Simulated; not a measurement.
# LiPt: stress in a strained cell

LiPt is deformed so: x and y strained by -1.5 %, z held. What stress and forces result, by LAPW, PAW and all-electron datasets made for the crystal?

Computed with an electronic-structure code (DFT PBE, scalar-relativistic, unless a step's input says otherwise).

1 further run of the same task is left out (it didn't finish).

## (1) The starting structure

Symmetry: P-6m2, No. 187, hexagonal system. Conventional cell: a = 2.728 Å, b = 2.728 Å, c = 4.226 Å, α = 90.00°, β = 90.00°, γ = 120.00°. Li (site symmetry -6m2) has 6 Pt at 2.64 Å and 6 Li at 2.73 Å as nearest neighbours. Around Pt (site symmetry -6m2) lie 6 Li at 2.64 Å and 6 Pt at 2.73 Å.

Structure file:

```
Li Pt
1.0
     2.72800    0.00000    0.00000
    -1.36400    2.36252    0.00000
     0.00000    0.00000    4.22600
Li Pt
1 1
Direct
  0.00000 0.00000 0.50000
  0.66667 0.33333 0.00000
```

Atoms are numbered in the order of the input: Li1, Pt2.

## (2) After the deformation

Space group P-6m2 before, P-6m2 after.

## (3) All-electron LAPW

input.yaml reads:

```yaml
crystal:
  lattice:
    - [2.687081151, 0.0, 0.0]
    - [-1.3435405754, 2.3270805388, 0.0]
    - [0.0, 0.0, 4.226]
  atoms:
    - { symbol: Li, position: [0.0, 0.0, 0.5] }
    - { symbol: Pt, position: [0.6666666667, 0.3333333333, 0.0] }
kpoints:
  mp_grid: { grid: [17, 17, 10] }
scf:
  occupations: { method: fermi_dirac, width: 0.03 }
hamiltonian:
  xc: pbe
  pseudopotentials: { kind: all_electron, lapw: { basis_error: 0.0005 } }
output:
  forces: true
  stress: true
  eigenvalues: true
```

On the command line:

```bash
dft run input.yaml --threads 1 --pin off --max-ram 2048MiB --backend cpu --events-out ev --progress --plain --runs-dir out
```

What it wrote, shortened:

```text
LAPW: plane waves up to 9.061 Å⁻¹, error target 5.0e-4 eV per atom; small_component_spin mean_spin; Li in spheres of 1.278 Å, 3 of its electrons in bands, Dirac shells []; Pt in spheres of 1.344 Å, 42 of its electrons in bands, Dirac shells []
[...]
Pseudopotentials: kind: all_electron
Pseudopotential: Li, LAPW, valence charge 3, Koelling and Harmon's equation, gaussian nucleus
Pseudopotential: Pt, LAPW, valence charge 42, Koelling and Harmon's equation, gaussian nucleus
Functional definition: PBE
[...]
Crystal: 2 atoms, lattice volume = 26.425 Å³
Basis set: ecut = 312.8287146834661 eV, 313 PW (Γ), exchange–correlation at level 2
Bands: 27, of which v1, the nominal top of the filled ones, is band 23 counted from 1 (22 counted from 0)
Symmetry: 12 space group operations
Space group: P-6m2 (ITA 187), of the structure as read, at distance tolerance 3.0e-5 Å
k-points: 198 of 2890 (time reversal used)
[...]
SCF iter   1: F=—  HF=-501164.020507 eV  |F-HF|=—  |Δ(HF+E_count)|=         —  Δρ=5.17e-2  dr2=1.45e0  ethr=3.21e-3  ⟨swp⟩=2.0  Hψ=34313  notcnv=0
[...]
the basis was enlarged: its passes take 1.6 MiB over the memory plan, 1 of 1 planned eigensolver slots
[...]
SCF iter   7: F=-501163.195193 eV  HF=-501163.195193 eV  |F-HF|=3.91e-8  |Δ(HF+E_count)|=   1.76e-6  Δρ=1.30e-5  dr2=3.05e-8  ethr=3.21e-9  ⟨swp⟩=3.0  Hψ=16457  notcnv=0
[...]
SCF converged after 7 iterations
Free energy (F): -501163.195193 eV
[...]
E sigma→0 (E₀):  -501163.194463 eV
Entropy (-TS):   -0.001460 eV (-0.730 meV/atom)
Fermi energy:    17.947736 eV
[...]
--- Forces (eV/Å), atoms counted from 1 ---
  atom   1  Li     0.00000000     0.00000000     0.00000000
  atom   2  Pt    -0.00000000     0.00000000    -0.00000000
[...]
--- Stress (GPa, compression-positive) ---
       11.691041       0.000000       0.000000
        0.000000      11.691041      -0.000000
        0.000000      -0.000000       3.013788
  P = ⅓ Tr σ = 8.7986 GPa (87.986 kbar)
--- Band table (eV; the first three rows and the last of 198) ---
[...]
```

It took 98 s on 1 thread, shared host.

Result: pressure 8.80 GPa; no gap.

## (4) PAW with frozen cores

Changes to input.yaml since step 3:

```diff
@@ -14,3 +14,3 @@
   xc: pbe
-  pseudopotentials: { kind: all_electron, lapw: { basis_error: 0.0005 } }
+  pseudopotentials: { kind: paw }
 output:
@@ -19 +19,2 @@
   eigenvalues: true
+  efg: { contact_densities: true }
```

On the command line:

```bash
dft run input.yaml --threads 1 --pin off --max-ram 2048MiB --backend cpu --events-out ev --progress --plain --runs-dir out
```

What it wrote, shortened:

```text
Pt: output.efg is read without spin–orbit coupling, which moves field gradients at and beside such atoms by some per cent and up to a factor of two; PAW files take it under magnetization.noncollinear and magnetization.spin_orbit
[...]
Pseudopotentials: kind: paw
Pseudopotential: Li, paw, valence charge 3, recommended cutoff 420 eV (normal)
Pseudopotential: Pt, paw, valence charge 18, recommended cutoff 420 eV (normal)
[... 1 set-up line as earlier in the session ...]
[...]
Crystal: 2 atoms, lattice volume = 26.425 Å³
Basis set: ecut = 420 eV, 537 PW (Γ), exchange–correlation on 36×36×60 points (8 copies of the dense FFT grid, shifted against one another)
Bands: 15, of which v1, the nominal top of the filled ones, is band 11 counted from 1 (10 counted from 0)
[... 2 set-up lines as earlier in the session ...]
[...]
--- Forces (eV/Å), atoms counted from 1 ---
  atom   1  Li     0.00000000     0.00000000     0.00000000
  atom   2  Pt    -0.00000000     0.00000000    -0.00000000
[...]
--- Stress (GPa, compression-positive) ---
       11.727701       0.000000       0.000000
        0.000000      11.727701      -0.000000
        0.000000      -0.000000       3.005184
  P = ⅓ Tr σ = 8.8202 GPa (88.202 kbar)
--- PAW observables at the nuclei: V_zz in 10²¹ V/m², potentials from the cell's mean, atoms counted from 1 ---
  atom   1  Li V_zz =    -0.249776   η = 0.0000   by run symmetry: allowed
            electrostatic potential = -179.250599 V   contact ρ = 94.840111 e/Å³
  atom   2  Pt V_zz =   +23.335611   η = 0.0000   by run symmetry: allowed
            electrostatic potential = -16118.213034 V   contact ρ = 12084626.304261 e/Å³
--- Band table (eV; the first three rows and the last of 198) ---
  k-point 0: bands = ["-83.6604", "-37.7232", "-37.7232", "-37.7207", "-30.9838", "6.1465", "9.7877", "11.2543", "11.2543", "13.8534", "13.8534", "14.7759", "21.8825", "30.6563", "31.9555"]
[...]
```

It took 9.1 s on 1 thread, shared host.

In short: pressure 8.82 GPa; no gap; Vzz Li1 -0.25 (η = 0.00), Pt2 23.34 (η = 0.00) (10²¹ V/m²).

## (5) Datasets made for this crystal

Changes to input.yaml since step 4:

```diff
@@ -14,3 +14,3 @@
   xc: pbe
-  pseudopotentials: { kind: paw }
+  pseudopotentials: { kind: all_electron, datasets: crystal }
 output:
```

On the command line:

```bash
dft run input.yaml --threads 1 --pin off --max-ram 2048MiB --backend cpu --events-out ev --progress --plain --runs-dir out
```

What it wrote, shortened:

```text
[...]
Pt: output.efg is read without spin–orbit coupling, which moves field gradients at and beside such atoms by some per cent and up to a factor of two; PAW files take it under magnetization.noncollinear and magnetization.spin_orbit
[...]
[... 1 set-up line as earlier in the session ...]
Pseudopotential: Li, paw, valence charge 3, recommended cutoff 280 eV (normal), Koelling and Harmon's equation, gaussian nucleus
Pseudopotential: Pt, paw, valence charge 18, recommended cutoff 280 eV (normal), Koelling and Harmon's equation, gaussian nucleus
[... 1 set-up line as earlier in the session ...]
[...]
Crystal: 2 atoms, lattice volume = 26.425 Å³
Basis set: ecut = 280 eV, 287 PW (Γ), exchange–correlation on 30×30×48 points (8 copies of the dense FFT grid, shifted against one another)
Bands: 15, of which v1, the nominal top of the filled ones, is band 11 counted from 1 (10 counted from 0)
[... 1 set-up line as earlier in the session ...]
[...]
--- Forces (eV/Å), atoms counted from 1 ---
  atom   1  Li    -0.00000000     0.00000000     0.00000000
  atom   2  Pt     0.00000000    -0.00000000    -0.00000000
[...]
--- Stress (GPa, compression-positive) ---
       11.692452       0.000000       0.000000
        0.000000      11.692452      -0.000000
        0.000000      -0.000000       3.009677
  P = ⅓ Tr σ = 8.7982 GPa (87.982 kbar)
--- PAW observables at the nuclei: V_zz in 10²¹ V/m², potentials from the cell's mean, atoms counted from 1 ---
  atom   1  Li V_zz =    -0.227233   η = 0.0000   by run symmetry: allowed
            electrostatic potential = -179.247814 V   contact ρ = 94.847713 e/Å³
  atom   2  Pt V_zz =   +24.109793   η = 0.0000   by run symmetry: allowed
            electrostatic potential = -16118.273706 V   contact ρ = 12077695.370521 e/Å³
--- Band table (eV; the first three rows and the last of 198) ---
  k-point 0: bands = ["-80.6148", "-34.6819", "-34.6699", "-34.6699", "-27.9336", "9.1908", "12.8317", "14.3047", "14.3047", "16.8967", "16.8967", "17.8191", "24.9239"]
[...]
```

Wall time 44 s (1 thread, shared host).

In short: pressure 8.80 GPa; no gap; Vzz Li1 -0.23 (η = 0.00), Pt2 24.11 (η = 0.00) (10²¹ V/m²).

## (6) Side by side

Stress (GPa, compression positive):

```
          method     xx     yy    zz    yz    xz    xy
            LAPW  11.69  11.69  3.01  0.00  0.00  0.00
             PAW  11.73  11.73  3.01  0.00  0.00  0.00
crystal datasets  11.69  11.69  3.01  0.00  0.00  0.00
```

```
          method  pressure (GPa)  Vzz Li1 (10²¹ V/m²)  Vzz Pt2 (10²¹ V/m²)  SCF cycles, all passes   time
            LAPW            8.80                    –                    –                       7   98 s
             PAW            8.82                -0.25                23.34                       6  9.1 s
crystal datasets            8.80                -0.23                24.11                       9   44 s
```

## (7) Summary of results

| quantity | value |
| --- | --- |
| pressure | LAPW 8.80, PAW 8.82, crystal datasets 8.80 GPa |
| largest shear or deviatoric stress (LAPW) | 5.78 GPa |

**Reading.** The largest part of the stress beyond the pressure is 5.78 GPa in size, in the zz component; the atoms are carried along and not relaxed. No run of the undeformed cell stands beside it, so the pressure holds what the given cell had before the change. PAW: stress within 0.04 GPa of LAPW. Crystal datasets: stress within 0.01 GPa of LAPW. Spin-orbit coupling is left out, though the cell holds Pt; in elements this heavy it can shift bands and gaps by tenths of an eV.
